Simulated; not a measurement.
# The cluster TiH₄O₄: a spread of methods and bases

Aim: run the cluster TiH₄O₄ under a spread of inputs, and see what each costs and gives.

Computed with an electronic-structure code, Gaussian basis. Level: the settings change from run to run.

## (1) The geometry

The geometry comes from an earlier relaxation with PBE-D4/def2-SVP; it is a stationary point, not always the lowest conformer.

9 atoms, charge 0, spin multiplicity 1.

Atoms are counted from 1 here; the program's logs count them from 0.

Bond lengths: Ti1–O2 2.190 Å, Ti1–O3 1.762 Å, Ti1–O4 1.873 Å, Ti1–O5 1.803 Å, Ti1–H7 1.715 Å, O2–O4 1.466 Å, O2–H6 0.987 Å, O3–H9 0.970 Å, O5–H8 0.973 Å. Angles: O2–Ti1–O3 147.6°, O2–Ti1–O4 41.4°, O2–Ti1–O5 90.8°, O2–Ti1–H7 88.8°, O3–Ti1–O4 107.9°, O3–Ti1–O5 113.6°, O3–Ti1–H7 101.9°, O4–Ti1–O5 108.7°, O4–Ti1–H7 115.9°, O5–Ti1–H7 108.8°, Ti1–O2–O4 57.6°, Ti1–O2–H6 104.1°, O4–O2–H6 102.0°, Ti1–O3–H9 162.1°, Ti1–O4–O2 81.0°, Ti1–O5–H8 128.3°.

## (2) PBE0/def2-SVPD

This run has unrestricted orbitals, relativity set to none, the search for lower states set to off.

Contents of in.yaml:

```yaml
crystal:
  periodic: [false, false, false]
  atoms:
    - {symbol: Ti, position_ang: [-0.062532, 0.307048, -0.068815]}
    - {symbol: O, position_ang: [-1.102369, -1.397741, -0.968896]}
    - {symbol: O, position_ang: [-0.087352, 1.605776, 1.122331]}
    - {symbol: O, position_ang: [-1.417572, -0.906563, 0.375938]}
    - {symbol: O, position_ang: [1.505970, -0.578425, -0.139983]}
    - {symbol: H, position_ang: [-0.516002, -2.167619, -0.773760]}
    - {symbol: H, position_ang: [-0.279074, 1.168344, -1.536248]}
    - {symbol: H, position_ang: [2.354932, -0.334484, 0.268830]}
    - {symbol: H, position_ang: [-0.396000, 2.303673, 1.720603]}
basis:
  gaussian: {orbitals: def2-SVPD}
magnetization: {spin_polarized: true, initial_magnetization: 0}
hamiltonian: {xc: {name: PBE0}, pseudopotentials: {relativity: none}}
scf: {lower_state_search: off}
```

Run with:

```console
$ dft run in.yaml --threads 2 --pin off --events-out ev --progress --plain --max-ram 4352MiB
```

The program printed:

```text
Functional definition: PBE0
  name "PBE0"
  cite "Adamo & Barone, J. Chem. Phys. 110, 6158 (1999) doi:10.1063/1.478522"
  cite "Perdew, Burke & Ernzerhof, Phys. Rev. Lett. 77, 3865 (1996) doi:10.1103/PhysRevLett.77.3865"
  parent pbe
  parameter a = 0.25
  parameter kappa = 0.804
  parameter beta = 0.06672455060314922
  exchange = (1 - a)*pbe_x(kappa = kappa, mu = beta*pi^2/3) + a*exact_x
  correlation = pbe_c(beta = beta)
these checks for a lower state are left out or cut short: stability, starts, cluster_reference, orbital_swaps, neighbouring_geometries, increment
1487 factors; their error is unknown
mean field evaluation 1: about -31333.3090 eV, gradient 6.1e1 eV
mean field evaluation 2: about -31077.5074 eV, gradient 2.9e2 eV
mean field evaluation 4: about -31345.3807 eV, gradient 1.9e1 eV
mean field evaluation 8: about -31346.9607 eV, gradient 2.6e-1 eV
mean field evaluation 16: about -31347.0381 eV, gradient 2.1e-4 eV
mean field -31347.03813576 eV, -1151.9824037036 hartree, gradient 7.6e-6 eV, S^2 0.000000; 0 other end points of the search recorded, 0 dependent functions left out
reference -31347.03818265 eV, -1151.9824054266 hartree; 29, 29 occupied and 129, 129 virtual orbitals, 1487 factors
Total energy: -31347.03818265 eV, -1151.9824054266 hartree
Checks for a lower state left out: stability, starts, cluster_reference, orbital_swaps, neighbouring_geometries, increment
```

It took 6 s on 2 threads of Arm Neoverse V1, shared host.

⟨S²⟩ 0.000.

## (3) wB97X/aug-cc-pVDZ

in.yaml, as its differences from that of step 2:

```diff
@@ -13,5 +13,5 @@
 basis:
-  gaussian: {orbitals: def2-SVPD}
-magnetization: {spin_polarized: true, initial_magnetization: 0}
-hamiltonian: {xc: {name: PBE0}, pseudopotentials: {relativity: none}}
-scf: {lower_state_search: off}
+  gaussian: {orbitals: aug-cc-pVDZ}
+hamiltonian: {xc: {name: wB97X}}
+scf: {omitted_lower_state_checks: [starts]}
+output: {forces: true}
```

The command is unchanged.

The program printed (excerpt; [...] marks lines left out):

```text
Functional definition: wB97X
  name "wB97X"
  cite "Chai & Head-Gordon, J. Chem. Phys. 128, 084106 (2008) doi:10.1063/1.2834918"
  cite "Becke, J. Chem. Phys. 107, 8554 (1997) doi:10.1063/1.475007"
[...]
  # The coefficients of nought are those of the uniform gas.
[...]
      + exact_x_lr(omega)
[...]
      + integral(e_c_pw_opposite_spin*poly(b97_u_opposite, 1, cos1, cos2, cos3, cos4))
[...]
1563 factors; their error is unknown
561 factors; integrals over basis functions are off by at most 3.6e-5 eV
[...]
mean field -31369.39640093 eV, -1152.8040547935 hartree, gradient 4.9e-5 eV, S^2 0.000000; 0 other end points of the search recorded, 0 dependent functions left out
[...]
reference -31369.39633984 eV, -1152.8040525487 hartree; 29, 29 occupied and 158, 158 virtual orbitals, 1563 factors
Total energy: -31369.39633984 eV, -1152.8040525487 hartree
Atom 0 at    -0.062532     0.307048    -0.068815 Å, force    -0.336591    -0.174143    -0.475479 eV/Å
Atom 1 at    -1.102369    -1.397741    -0.968896 Å, force     0.492983    -0.224722     0.866319 eV/Å
Atom 2 at    -0.087352     1.605776     1.122331 Å, force    -0.187859     0.684128     0.608580 eV/Å
Atom 3 at    -1.417572    -0.906563     0.375938 Å, force     0.097705    -0.161594    -0.602347 eV/Å
Atom 4 at     1.505970    -0.578425    -0.139983 Å, force     0.743945     0.222338     0.303953 eV/Å
Atom 5 at    -0.516002    -2.167619    -0.773760 Å, force    -0.509449     0.546351    -0.191840 eV/Å
Atom 6 at    -0.279074     1.168344    -1.536248 Å, force     0.046079    -0.150081     0.270857 eV/Å
Atom 7 at     2.354932    -0.334484     0.268830 Å, force    -0.573053    -0.203072    -0.305212 eV/Å
Atom 8 at    -0.396000     2.303673     1.720603 Å, force     0.226240    -0.539204    -0.474831 eV/Å
Dipole moment:     0.357115     0.023473     0.399432 e Å
Checks for a lower state left out: starts
```

It took 20 s on 2 threads of Arm Neoverse V1, shared host; peak memory 0.79 GiB.

Largest force 1.022 eV/Å, dipole 2.58 D.

## (4) BLYP/def2-TZVP

Options: D3(BJ) dispersion.

in.yaml, as its differences from that of step 3:

```diff
@@ -13,4 +13,4 @@
 basis:
-  gaussian: {orbitals: aug-cc-pVDZ}
-hamiltonian: {xc: {name: wB97X}}
+  gaussian: {orbitals: def2-TZVP}
+hamiltonian: {xc: {name: BLYP}, dispersion: d3bj}
 scf: {omitted_lower_state_checks: [starts]}
```

Same command.

The program printed (excerpt; [...] marks lines left out):

```text
Functional definition: BLYP
  name "BLYP"
  cite "Becke, Phys. Rev. A 38, 3098 (1988) doi:10.1103/PhysRevA.38.3098"
  cite "Lee, Yang & Parr, Phys. Rev. B 37, 785 (1988) doi:10.1103/PhysRevB.37.785"
[...]
1193 factors; their error is unknown
[...]
mean field -31373.91657849 eV, -1152.9701682552 hartree, gradient 5.1e-5 eV, S^2 0.000000; 0 other end points of the search recorded, 0 dependent functions left out
[...]
reference -31373.91695757 eV, -1152.9701821861 hartree; 29, 29 occupied and 164, 164 virtual orbitals, 1193 factors
Total energy: -31374.26607231 eV, -1152.9830119161 hartree
Atom 0 at    -0.062532     0.307048    -0.068815 Å, force    -0.327237     0.026183    -0.601461 eV/Å
Atom 1 at    -1.102369    -1.397741    -0.968896 Å, force     0.205680    -0.391713    -0.610469 eV/Å
Atom 2 at    -0.087352     1.605776     1.122331 Å, force    -0.092839     0.785947     0.714229 eV/Å
Atom 3 at    -1.417572    -0.906563     0.375938 Å, force    -0.559164    -0.017008     0.746181 eV/Å
Atom 4 at     1.505970    -0.578425    -0.139983 Å, force     0.841209    -0.275149     0.019292 eV/Å
Atom 5 at    -0.516002    -2.167619    -0.773760 Å, force    -0.086220     0.015179    -0.079305 eV/Å
Atom 6 at    -0.279074     1.168344    -1.536248 Å, force    -0.007994     0.020680    -0.047704 eV/Å
Atom 7 at     2.354932    -0.334484     0.268830 Å, force    -0.043125    -0.067915    -0.054913 eV/Å
Atom 8 at    -0.396000     2.303673     1.720603 Å, force     0.069691    -0.096204    -0.085849 eV/Å
Dipole moment:     0.358220    -0.014027     0.443769 e Å
Checks for a lower state left out: starts
```

Run time: 4.6 s. Hardware: 2 threads of Arm Neoverse V1, shared host.

Largest force 1.066 eV/Å, dipole 2.74 D.

## (5) RPA/STO-3G

in.yaml, as its differences from that of step 4:

```diff
@@ -13,5 +13,4 @@
 basis:
-  gaussian: {orbitals: def2-TZVP}
-hamiltonian: {xc: {name: BLYP}, dispersion: d3bj}
-scf: {omitted_lower_state_checks: [starts]}
-output: {forces: true}
+  gaussian: {orbitals: STO-3G}
+hamiltonian: {xc: {name: HF}}
+correlation: {method: rpa}
```

The command is unchanged.

The program printed:

```text
Functional definition: HF
  name "HF"
  cite "Fock, Z. Phys. 61, 126 (1930) doi:10.1007/BF01340294"
  parent pbe
  exchange = exact_x
  correlation = 0
597 factors; integrals over basis functions are off by at most 2.6e-4 eV
mean field evaluation 1: about -30953.7178 eV, gradient 3.7e1 eV
mean field evaluation 2: about -30953.8724 eV, gradient 3.7e1 eV
mean field evaluation 4: about -30958.2718 eV, gradient 2.6e0 eV
mean field evaluation 8: about -30958.3054 eV, gradient 4.8e-4 eV
mean field -30958.30535519 eV, -1137.6967375103 hartree, gradient 6.3e-6 eV, S^2 0.000000; 0 other end points of the search recorded, 0 dependent functions left out
9 core orbitals not correlated: weight in the atoms' cores, before any rotation towards them, 1.000 or more for the frozen orbitals, at most 0.000 for the correlated occupied ones
reference -30958.30535519 eV, -1137.6967375103 hartree; 20, 20 occupied and 13, 13 virtual orbitals, 597 factors
Total energy: -30967.46886217 eV, -1138.0334901806 hartree
```

It took 0.35 s on 2 threads of Arm Neoverse V1, shared host.

## (6) B2PLYP/6-31G

in.yaml, as its differences from that of step 5:

```diff
@@ -13,4 +13,4 @@
 basis:
-  gaussian: {orbitals: STO-3G}
-hamiltonian: {xc: {name: HF}}
-correlation: {method: rpa}
+  gaussian: {orbitals: 6-31G}
+hamiltonian: {xc: {name: B2PLYP}}
+output: {forces: true}
```

Launched as before.

The program printed (excerpt; [...] marks lines left out):

```text
Functional definition: B2PLYP
  name "B2PLYP"
  cite "Grimme, J. Chem. Phys. 124, 034108 (2006) doi:10.1063/1.2148954"
  cite "Becke, Phys. Rev. A 38, 3098 (1988) doi:10.1103/PhysRevA.38.3098"
  cite "Lee, Yang & Parr, Phys. Rev. B 37, 785 (1988) doi:10.1103/PhysRevB.37.785"
[...]
835 factors; integrals over basis functions are off by at most 4.6e-4 eV
[...]
mean field -31342.95370524 eV, -1151.8323036505 hartree, gradient 2.9e-6 eV, S^2 0.000000; 1 other end points of the search recorded, 0 dependent functions left out
9 core orbitals not correlated: weight in the atoms' cores, before any rotation towards them, 1.000 or more for the frozen orbitals, at most 0.000 for the correlated occupied ones
reference -31342.95391202 eV, -1151.8323112495 hartree; 20, 20 occupied and 44, 44 virtual orbitals, 835 factors
second order -28.04228683 eV of doubles, -0.00000000 eV of singles
[...]
Total energy: -31350.52532946 eV, -1152.1105557084 hartree
Atom 0 at    -0.062532     0.307048    -0.068815 Å, force     0.032726     0.660078    -0.603539 eV/Å
Atom 1 at    -1.102369    -1.397741    -0.968896 Å, force     0.741545    -0.901274    -1.991907 eV/Å
Atom 2 at    -0.087352     1.605776     1.122331 Å, force    -0.263906     0.460836     0.449625 eV/Å
Atom 3 at    -1.417572    -0.906563     0.375938 Å, force    -1.301931     0.360485     2.499835 eV/Å
Atom 4 at     1.505970    -0.578425    -0.139983 Å, force     0.505687     0.094127     0.246543 eV/Å
Atom 5 at    -0.516002    -2.167619    -0.773760 Å, force    -0.077841    -0.280964    -0.295032 eV/Å
Atom 6 at    -0.279074     1.168344    -1.536248 Å, force    -0.003219     0.056532    -0.019593 eV/Å
Atom 7 at     2.354932    -0.334484     0.268830 Å, force     0.148683    -0.288807    -0.141512 eV/Å
Atom 8 at    -0.396000     2.303673     1.720603 Å, force     0.218256    -0.161014    -0.144420 eV/Å
Dipole moment:     0.484129     0.063923     0.567528 e Å
```

Wall time 7.5 s (2 threads of Arm Neoverse V1, shared host).

Largest force 2.842 eV/Å, dipole 3.60 D.

## (7) BHLYP/6-31G*

Set apart from the defaults: a point charge of 1.00 e beside it, D4 dispersion.

in.yaml, as its differences from that of step 6:

```diff
@@ -13,4 +13,4 @@
 basis:
-  gaussian: {orbitals: 6-31G}
-hamiltonian: {xc: {name: B2PLYP}}
+  gaussian: {orbitals: "6-31G*", point_charges: [{charge: 1.00, position_ang: [5.072, 0.891, -0.434]}]}
+hamiltonian: {xc: {name: BHLYP}, dispersion: d4}
 output: {forces: true}
```

Same command.

The program printed (excerpt; [...] marks lines left out):

```text
Functional definition: BHLYP
  name "BHLYP"
  cite "Becke, J. Chem. Phys. 98, 1372 (1993) doi:10.1063/1.464304"
  cite "Becke, Phys. Rev. A 38, 3098 (1988) doi:10.1103/PhysRevA.38.3098"
  cite "Lee, Yang & Parr, Phys. Rev. B 37, 785 (1988) doi:10.1103/PhysRevB.37.785"
[...]
1001 factors; integrals over basis functions are off by at most 9.7e-4 eV
[...]
mean field -31361.67881035 eV, -1152.5204385709 hartree, gradient 2.9e-5 eV, S^2 0.000000; 0 other end points of the search recorded, 0 dependent functions left out
[...]
reference -31361.67903201 eV, -1152.5204467170 hartree; 29, 29 occupied and 75, 75 virtual orbitals, 1001 factors
Total energy: -31361.89672088 eV, -1152.5284466354 hartree
Atom 0 at    -0.062532     0.307048    -0.068815 Å, force    -1.432924    -0.003368     0.197620 eV/Å
Atom 1 at    -1.102369    -1.397741    -0.968896 Å, force     0.848934    -0.188176     1.043817 eV/Å
Atom 2 at    -0.087352     1.605776     1.122331 Å, force     0.066662     0.064535     0.021205 eV/Å
Atom 3 at    -1.417572    -0.906563     0.375938 Å, force     0.697800     0.282340    -0.818084 eV/Å
Atom 4 at     1.505970    -0.578425    -0.139983 Å, force     1.358482     0.428934     0.227838 eV/Å
Atom 5 at    -0.516002    -2.167619    -0.773760 Å, force    -0.765510     0.627613    -0.243788 eV/Å
Atom 6 at    -0.279074     1.168344    -1.536248 Å, force     0.171017    -0.202743     0.396214 eV/Å
Atom 7 at     2.354932    -0.334484     0.268830 Å, force    -1.190811    -0.390603    -0.133750 eV/Å
Atom 8 at    -0.396000     2.303673     1.720603 Å, force     0.168581    -0.668207    -0.577137 eV/Å
Dipole moment:     0.170856     0.061740     0.456784 e Å
```

It took 4 s on 2 threads of Arm Neoverse V1, shared host.

Largest force 1.446 eV/Å, dipole 2.36 D.

## (8) B2GP-PLYP/6-31G*

This run has charge -1, multiplicity 2.

in.yaml, as its differences from that of step 7:

```diff
@@ -13,4 +13,7 @@
 basis:
-  gaussian: {orbitals: "6-31G*", point_charges: [{charge: 1.00, position_ang: [5.072, 0.891, -0.434]}]}
-hamiltonian: {xc: {name: BHLYP}, dispersion: d4}
+  gaussian: {orbitals: "6-31G*"}
+total_charge: -1
+magnetization: {spin_polarized: true, initial_magnetization: 1}
+hamiltonian: {xc: {name: B2GP-PLYP}}
+scf: {omitted_lower_state_checks: [starts]}
 output: {forces: true}
```

Same command.

The program printed (excerpt; [...] marks lines left out):

```text
Functional definition: B2GP-PLYP
  name "B2GP-PLYP"
  cite "Karton, Tarnopolsky, Lamère, Schatz & Martin, J. Phys. Chem. A 112, 12868 (2008) doi:10.1021/jp801805p"
  cite "Becke, Phys. Rev. A 38, 3098 (1988) doi:10.1103/PhysRevA.38.3098"
  cite "Lee, Yang & Parr, Phys. Rev. B 37, 785 (1988) doi:10.1103/PhysRevB.37.785"
[...]
1001 factors; integrals over basis functions are off by at most 9.7e-4 eV
[...]
mean field -31338.49136724 eV, -1151.6683157537 hartree, gradient 1.8e-6 eV, S^2 0.752508; 0 other end points of the search recorded, 0 dependent functions left out
9 core orbitals not correlated: weight in the atoms' cores, before any rotation towards them, 1.000 or more for the frozen orbitals, at most 0.000 for the correlated occupied ones
reference -31338.49151529 eV, -1151.6683211946 hartree; 21, 20 occupied and 74, 75 virtual orbitals, 1001 factors
[...]
Total energy: -31350.12659610 eV, -1152.0959025276 hartree
Atom 0 at    -0.062532     0.307048    -0.068815 Å, force    -0.351956     1.005378    -1.310966 eV/Å
Atom 1 at    -1.102369    -1.397741    -0.968896 Å, force     0.342952    -1.253696    -0.359988 eV/Å
Atom 2 at    -0.087352     1.605776     1.122331 Å, force    -0.096837     2.600266     2.770093 eV/Å
Atom 3 at    -1.417572    -0.906563     0.375938 Å, force    -1.652266    -1.345278     0.841682 eV/Å
Atom 4 at     1.505970    -0.578425    -0.139983 Å, force     2.713875    -1.703873    -0.230955 eV/Å
Atom 5 at    -0.516002    -2.167619    -0.773760 Å, force    -0.356996     0.504857    -0.009803 eV/Å
Atom 6 at    -0.279074     1.168344    -1.536248 Å, force    -0.148053     0.720564    -1.077024 eV/Å
Atom 7 at     2.354932    -0.334484     0.268830 Å, force    -0.543027    -0.000122    -0.054351 eV/Å
Atom 8 at    -0.396000     2.303673     1.720603 Å, force     0.092309    -0.528096    -0.568686 eV/Å
Dipole moment:     0.327813    -0.289736     0.716070 e Å
Checks for a lower state left out: starts
```

Wall time 31 s (2 threads of Arm Neoverse V1, shared host).

Largest force 3.801 eV/Å, ⟨S²⟩ 0.753.

## (9) MP2/6-31G*

Options: charge +1, multiplicity 2, atoms shaken by 0.03 Å.

Contents of in.yaml:

```yaml
crystal:
  periodic: [false, false, false]
  atoms:
    - {symbol: Ti, position_ang: [-0.063178, 0.325982, -0.020497]}
    - {symbol: O, position_ang: [-1.131029, -1.361242, -1.002046]}
    - {symbol: O, position_ang: [-0.053927, 1.633250, 1.142101]}
    - {symbol: O, position_ang: [-1.447577, -0.888762, 0.419572]}
    - {symbol: O, position_ang: [1.487209, -0.567504, -0.134252]}
    - {symbol: H, position_ang: [-0.507539, -2.120396, -0.720744]}
    - {symbol: H, position_ang: [-0.268189, 1.180209, -1.531431]}
    - {symbol: H, position_ang: [2.405859, -0.334316, 0.289880]}
    - {symbol: H, position_ang: [-0.433738, 2.280368, 1.758398]}
basis:
  gaussian: {orbitals: "6-31G*"}
total_charge: 1
magnetization: {spin_polarized: true, initial_magnetization: 1}
hamiltonian: {xc: {name: HF}}
correlation: {method: mp2}
output: {forces: true}
```

Same command.

The program printed (excerpt; [...] marks lines left out):

```text
Functional definition: HF
  name "HF"
  cite "Fock, Z. Phys. 61, 126 (1930) doi:10.1007/BF01340294"
  parent pbe
[...]
1000 factors; integrals over basis functions are off by at most 9.7e-4 eV
[...]
mean field -31286.12987236 eV, -1149.7440663087 hartree, gradient 2.0e-6 eV, S^2 1.402059; 19 other end points of the search recorded, 0 dependent functions left out
9 core orbitals not correlated: weight in the atoms' cores, before any rotation towards them, 1.000 or more for the frozen orbitals, at most 0.000 for the correlated occupied ones
reference -31286.12987236 eV, -1149.7440663087 hartree; 20, 19 occupied and 75, 76 virtual orbitals, 1000 factors
second order -26.86627734 eV of doubles, -0.00000000 eV of singles
[...]
Total energy: -31312.99614970 eV, -1150.7313837904 hartree
Atom 0 at    -0.063178     0.325982    -0.020497 Å, force     4.182848     5.011610    -2.628810 eV/Å
Atom 1 at    -1.131029    -1.361242    -1.002046 Å, force    -0.903859     1.945646     8.326015 eV/Å
Atom 2 at    -0.053927     1.633250     1.142101 Å, force     0.014872    -2.970383    -1.815440 eV/Å
Atom 3 at    -1.447577    -0.888762     0.419572 Å, force    -0.306256    -4.390832    -6.734486 eV/Å
Atom 4 at     1.487209    -0.567504    -0.134252 Å, force    -0.827625     1.981943     1.510134 eV/Å
Atom 5 at    -0.507539    -2.120396    -0.720744 Å, force    -0.664994     0.039543    -0.661317 eV/Å
Atom 6 at    -0.268189     1.180209    -1.531431 Å, force     0.400828    -1.515585     2.752996 eV/Å
Atom 7 at     2.405859    -0.334316     0.289880 Å, force    -1.881108    -0.541871    -0.933216 eV/Å
Atom 8 at    -0.433738     2.280368     1.758398 Å, force    -0.014705     0.439931     0.184123 eV/Å
Dipole moment:     0.072684    -0.552572     0.759837 e Å
```

Wall time 33 s (2 threads of Arm Neoverse V1, shared host).

Largest force 8.598 eV/Å, ⟨S²⟩ 1.402. The spin excess of 0.65 shows a contaminated determinant.

## (10) CAM-B3LYP/def2-TZVP

Contents of in.yaml:

```yaml
crystal:
  periodic: [false, false, false]
  atoms:
    - {symbol: Ti, position_ang: [-0.062532, 0.307048, -0.068815]}
    - {symbol: O, position_ang: [-1.102369, -1.397741, -0.968896]}
    - {symbol: O, position_ang: [-0.087352, 1.605776, 1.122331]}
    - {symbol: O, position_ang: [-1.417572, -0.906563, 0.375938]}
    - {symbol: O, position_ang: [1.505970, -0.578425, -0.139983]}
    - {symbol: H, position_ang: [-0.516002, -2.167619, -0.773760]}
    - {symbol: H, position_ang: [-0.279074, 1.168344, -1.536248]}
    - {symbol: H, position_ang: [2.354932, -0.334484, 0.268830]}
    - {symbol: H, position_ang: [-0.396000, 2.303673, 1.720603]}
basis:
  gaussian: {orbitals: def2-TZVP}
hamiltonian: {xc: {name: CAM-B3LYP}}
scf: {omitted_lower_state_checks: [starts]}
output: {forces: true}
```

The command is unchanged.

The program printed (excerpt; [...] marks lines left out):

```text
Functional definition: CAM-B3LYP
  name "CAM-B3LYP"
  cite "Yanai, Tew & Handy, Chem. Phys. Lett. 393, 51 (2004) doi:10.1016/j.cplett.2004.06.011"
  cite "Iikura, Tsuneda, Yanai & Hirao, J. Chem. Phys. 115, 3540 (2001) doi:10.1063/1.1383587"
  cite "Becke, Phys. Rev. A 38, 3098 (1988) doi:10.1103/PhysRevA.38.3098"
  cite "Lee, Yang & Parr, Phys. Rev. B 37, 785 (1988) doi:10.1103/PhysRevB.37.785"
  cite "Vosko, Wilk & Nusair, Can. J. Phys. 58, 1200 (1980) doi:10.1139/p80-159"
[...]
  # Exact exchange under (alpha + beta erf(omega r))/r, Becke's under what is left of 1/r.
[...]
1243 factors; their error is unknown
303 factors; integrals over basis functions are off by at most 1.2e-5 eV
[...]
mean field -31371.81733538 eV, -1152.8930224937 hartree, gradient 2.9e-5 eV, S^2 0.000000; 0 other end points of the search recorded, 0 dependent functions left out
[...]
Total energy: -31371.81746805 eV, -1152.8930273694 hartree
Atom 0 at    -0.062532     0.307048    -0.068815 Å, force    -0.332967    -0.220593    -0.383070 eV/Å
Atom 1 at    -1.102369    -1.397741    -0.968896 Å, force     0.538216    -0.221407     0.765050 eV/Å
Atom 2 at    -0.087352     1.605776     1.122331 Å, force    -0.227681     0.550317     0.487450 eV/Å
Atom 3 at    -1.417572    -0.906563     0.375938 Å, force     0.142335    -0.014828    -0.497081 eV/Å
Atom 4 at     1.505970    -0.578425    -0.139983 Å, force     0.611615     0.309430     0.311622 eV/Å
Atom 5 at    -0.516002    -2.167619    -0.773760 Å, force    -0.489102     0.493980    -0.210228 eV/Å
Atom 6 at    -0.279074     1.168344    -1.536248 Å, force     0.041268    -0.155030     0.279403 eV/Å
Atom 7 at     2.354932    -0.334484     0.268830 Å, force    -0.532581    -0.226096    -0.300544 eV/Å
Atom 8 at    -0.396000     2.303673     1.720603 Å, force     0.248897    -0.515774    -0.452603 eV/Å
Dipole moment:     0.378069     0.042711     0.414464 e Å
Checks for a lower state left out: starts
```

Run time: 9 s. Hardware: 2 threads of Arm Neoverse V1, shared host; peak memory 0.55 GiB.

Largest force 0.961 eV/Å, dipole 2.70 D.

(Continued in part 2 of 2.)
